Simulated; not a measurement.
Write a Python script for the program's Python interface that makes a frozen displacement of one atom of BaTiO3, space group Amm2. Level of theory (first run): LDA, PAW, the default cutoff (420 eV here), 6×6×6 k-points, fixed occupations.

Contents of `batio3.extxyz`:
```text
5
Lattice="3.9855 0.0 0.0 0.0 2.8369 2.84515 0.0 -2.8369 2.84515" Properties=species:S:1:pos:R:3 pbc="T T T"
Ba    0.00000000    0.00000000    0.00000000
Ti    1.99275000    0.00000000    2.91570972
O     0.00000000   -0.00000000    2.77345222
O     1.99275000   -1.38043554    4.25941716
O     1.99275000    1.38043554    4.25941716
```

`push.py`:
```python
"""Energy and force of BaTiO3 as one atom is pushed off its site."""

import dft as az
import numpy as np

structure = az.Crystal.from_extxyz("batio3.extxyz")

inverse = np.linalg.inv(np.array(structure.lattice.vectors))
home = np.array(structure.sites[3].position)
values = np.linspace(-0.1, 0.1, 5)
energies, pulls = [], []
for shift in values:
    moved = structure.move(3, to=home + shift * inverse[1])
    base = moved.calculation()
    base = base.functional(az.Functional.LDA).kpoints(6)
    base = base.occupations("Fixed")
    base = base.forces()
    summary = base.run(threads=1, pin="off").report
    energies.append(summary["free_energy_ev"])
    pulls.append(summary["forces_ev_ang"][3][1])

# the force is minus the slope of the free energy
print("shift (A)   dE (eV)   force along y (eV/A)")
for shift, e, f in zip(values, energies, pulls):
    print(f"{shift:8.3f} {e - energies[2]:10.5f} {f:12.4f}")
print(f"stiffness from energies {2 * np.polyfit(values, energies, 2)[0]:.3f}, from forces {-np.polyfit(values, pulls, 1)[0]:.3f} eV/A^2")
```

`python push.py` gives:
```text
DeckWarning: basis.ecutwfc = 420 eV, auto-derived from the records' recommended cutoffs: set by Ba (normal level)
shift (A)   dE (eV)   force along y (eV/A)
  -0.100    0.03289       0.5660
  -0.050    0.01032       0.3332
   0.000    0.00000       0.0744
   0.050    0.00352      -0.2224
   0.100    0.02305      -0.5676
stiffness from energies 5.601, from forces 5.646 eV/A^2
```
(Warnings from the package without file and line.)

The curvature of the energy gives 5.601 eV/Å² and the slope of the force 5.646 eV/Å², a positive curvature.

What to keep in mind:
- No spin polarisation was allowed.
- The starting cell is as deposited in a crystallographic database; the results hold for this polymorph, which needn't be the stable one.
- All periodic images of the atom move with it, so the curvature is one diagonal element of the zone-centre force constants and no normal mode; a positive value doesn't exclude soft modes in which several atoms move.
- Finished in 46 s on 1 thread of Intel(R) Xeon(R) Processor @ 2.30GHz, with other jobs on the host, peak memory 0.62 GiB.
